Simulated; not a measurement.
**Ti (Titanium) (101): surface energy and levels**

This session takes Ti (Titanium) and sets out to cut the (101) surface, relax it and get its surface energy and levels.

Computed with an electronic-structure code (DFT PBE, scalar-relativistic, plane waves, PAW, unless a step's input says otherwise).

1 further run of the same task is left out (set aside as unsound or not needed).

## (1) The system as given

It takes space group P6_3/mmc (No. 194, hexagonal). The conventional cell has a = 2.939 Å, b = 2.939 Å, c = 4.650 Å, α = 90.00°, β = 90.00°, γ = 120.00°. Around Ti (site symmetry -6m2) lie 12 Ti at 2.88 to 2.94 Å.

Structure file:

```cif
data_structure
_symmetry_space_group_name_H-M 'P6_3/mmc'
_symmetry_Int_Tables_number 194
_cell_length_a 2.9386
_cell_length_b 2.9386
_cell_length_c 4.6504
_cell_angle_alpha 90.000
_cell_angle_beta 90.000
_cell_angle_gamma 120.000
_cell_volume 34.78
loop_
_atom_site_label
_atom_site_type_symbol
_atom_site_symmetry_multiplicity
_atom_site_Wyckoff_symbol
_atom_site_fract_x
_atom_site_fract_y
_atom_site_fract_z
_atom_site_occupancy
Ti1 Ti 2 c 0.33333 0.66667 0.25000 1
```

It is the result of an earlier relaxation at this level (volume 17.39 Å³/atom; gap on the mesh: none (metal)).

The bulk reference comes from a run made before at the same settings: -2499.6668 eV/atom.

## (2) Cutting the (101) slab

Planes are indexed in the bulk's conventional cell (P6_3/mmc (No. 194)), a = 2.939 Å, b = 2.939 Å, c = 4.650 Å, α = 90.00°, β = 90.00°, γ = 120.00°.

Cut from the relaxed bulk: a (101) slab, 4.8 Å thick as cut, with 15 Å of vacuum; its outer planes are Ti (top) and Ti (bottom).

The slab as cut. Layers, bottom to top:

```tsv
plane	atoms per cell	height over the lowest (Å)
1	Ti	0.00
2	Ti	0.37
3	Ti	2.23
4	Ti	2.60
5	Ti	4.46
6	Ti	4.84
```

## (3) Single point on the unrelaxed (101) slab

A dipole layer in the vacuum cancels the field that periodic copies would set up if the slab's two faces differ.

File input.yaml:

```yaml
crystal:
  lattice:
    - [2.9385821062, 0.0, 0.0]
    - [-1.4692910531, 5.301218875, 0.0]
    - [0.0, 0.0, 19.8370176941]
  atoms:
    - { symbol: Ti, position: [0.7882387014, 0.5764774029, 0.3780810259] }
    - { symbol: Ti, position: [0.0574432546, 0.1148865091, 0.3968377911] }
    - { symbol: Ti, position: [0.4034660201, 0.8069320402, 0.4906216174] }
    - { symbol: Ti, position: [0.6726705732, 0.3453411464, 0.5093783826] }
    - { symbol: Ti, position: [0.0186933388, 0.0373866775, 0.6031622089] }
    - { symbol: Ti, position: [0.2878978919, 0.5757957838, 0.6219189741] }
basis:
  ecutwfc: 420
kpoints:
  mp_grid: { grid: [12, 7, 1] }
hamiltonian:
  xc: pbe
scf:
  occupations: { method: gaussian, width: 0.1 }
output:
  forces: true
  stress: true
  eigenvalues: true
  write_density: true
  write_potential: true
  elf: true
  volumetric_format: npy
efield:
  axis: 3
  dipole_correction: true
```

Run with:

```sh
dft run input.yaml --threads 1 --pin off --max-ram 2560MiB --backend cpu --events-out ev --progress --plain --runs-dir out
```

Output, cut to the lines that bear on the results:

```text
Warning: crystal.symmetry: narrowed to the stabiliser of the k-point mesh — unitary ops 2 → 1; excluded 1 operation that carries a point of the 12×7×1 mesh (shift [0, 0, 0]) off the mesh (the run samples exactly the mesh kpoints.mp_grid names, as under crystal.symmetry.detect: false, and [...]
Warning: RAYON_NUM_THREADS=1 ignored (pool sized by the plan → 1); use --threads N
[...]
Pseudopotentials: kind: paw
Pseudopotential: Ti, paw, valence charge 12, recommended cutoff 420 eV (normal), Ti.paw
Functional definition: PBE
[...]
Crystal: 6 atoms, lattice volume = 309.022 Å³
Basis set: ecut = 420 eV, 6043 PW (Γ), exchange–correlation on 40×80×270 points (8 copies of the dense FFT grid, shifted against one another)
Bands: 44, of which v1, the nominal top of the filled ones, is band 36 counted from 1 (35 counted from 0)
Symmetry: 1 space group operations
k-points: 43 of 84 (time reversal used)
[...]
SCF iter   1: F=—  HF=-14994.189628 eV  |F-HF|=—  |Δ(HF+E_count)|=         —  Δρ=8.35e-3  dr2=7.84e-1  ethr=1.77e-3  p=-0.000 e·Å  D=-2.29e-12 V/Å  ΔV_dip=0.00 eV  dr2_dipole=1.25e-11  V_vac-E_F(+/−)=3.85/3.84 eV  ⟨swp⟩=9.4  Hψ=9241  notcnv=0
[...]
SCF iter   9: F=-14994.158913 eV  HF=-14994.158913 eV  |F-HF|=4.91e-8  |Δ(HF+E_count)|=   3.73e-7  Δρ=3.21e-6  dr2=6.81e-8  ethr=1.39e-10  p=0.000 e·Å  D=6.72e-7 V/Å  ΔV_dip=-0.00 eV  dr2_dipole=2.91e-12  V_vac-E_F(+/−)=4.00/4.00 eV  ⟨swp⟩=21.0  Hψ=15351  notcnv=0
[...]
WARN: The output density's exchange-correlation potential varies sharply where the density is thin. Do not read a vacuum level from v_tot or v_xc, or from such a field of the output density. On a cell that repeats whose density bears no net charge and no dipole along the vacuum's axis use [...]
SCF converged after 9 iterations
Free energy (F): -14994.158913 eV
[...]
E sigma→0 (E₀):  -14994.125770 eV
Entropy (-TS):   -0.066286 eV (-11.048 meV/atom)
Fermi energy:    2.016491 eV
Dipole field:    D = 0.000003 V/Å  (p = 0.000004 e·Å, saw-weighted, corrected)
Work function:   Φ+ = 3.9997 eV   Φ− = 3.9997 eV
Levels:          The Fermi level and band energies are counted from a zero that moves with the ramp; work functions are not
[...]
--- Forces (eV/Å), atoms counted from 1 ---
  atom   1  Ti     0.00125655    -0.07227652     0.47600732
  atom   2  Ti    -0.00121126     0.24915508     0.27464446
  atom   3  Ti     0.00014571    -0.16019306    -0.06484813
  atom   4  Ti    -0.00014570     0.16019372     0.06485007
  atom   5  Ti     0.00121111    -0.24914836    -0.27464932
  atom   6  Ti    -0.00125642     0.07226916    -0.47600775
[...]
--- Stress (GPa, compression-positive) ---
       -2.653497       0.002497      -0.000610
        0.002497      -1.870187      -0.316557
       -0.000610      -0.316557      -1.764036
  P = ⅓ Tr σ = -2.0959 GPa (-20.959 kbar)
--- Band table (eV; the first three rows and the last of 43) ---
[...]
```

It took 59 s on 1 thread of Intel Xeon Platinum 8488C (Sapphire Rapids), shared host; peak memory 0.74 GiB.

Read from this run: work function 4.00 eV.

The maps below are laid out on this run's own conventional cell (a, b, c = 10.602, 2.939, 19.837 Å).

Density in a lattice plane of the grid's cell (edges 10.60 and 19.84 Å, at 0.000 of the third edge), which holds Ti.

Ten even steps from ' ' (0.00 e/Å³) to '@' (9.75 e/Å³):
```
                        
                        
                        
                        
                        
                        
      ::..              
@@::  --::              
                ..      
        ..@@    @@..    
                        
--%%              --::  
                  ::..  
                        
                        
                        
                        
                        
                        
                        
```
Columns run along the first of these edges and rows up along the second, over one cell in 12 and 20 even steps from the bottom left corner. Atoms in the plane (fractional): Ti at (0.79, 0.38), Ti at (0.06, 0.40), Ti at (0.40, 0.49), Ti at (0.67, 0.51), Ti at (0.02, 0.60), Ti at (0.29, 0.62).

ELF in the same plane.

Ten even steps from '0' (0.00) to '9' (0.75):
```
000000000000
000000000000
000000000000
000000000000
000001111011
123005556476
213875779485
173887459551
129832835195
882662121563
216914482498
831559456883
127849674883
117746554003
001101111000
000000000000
000000000000
000000000000
000000000000
000000000000
```
Columns run along the first of these edges and rows up along the second, over one cell in 12 and 20 even steps from the bottom left corner. Atoms in the plane (fractional): Ti at (0.79, 0.38), Ti at (0.06, 0.40), Ti at (0.40, 0.49), Ti at (0.67, 0.51), Ti at (0.02, 0.60), Ti at (0.29, 0.62).

Both are smooth fields of the valence electrons: close to the nuclei they are not physical.

Maxima of ELF outside the ion cores: 0.80 outside the outer layer, 2.0 Å from Ti; 0.80 between the atoms, 1.9 Å from Ti.

(Continued in part 2 of 2.)
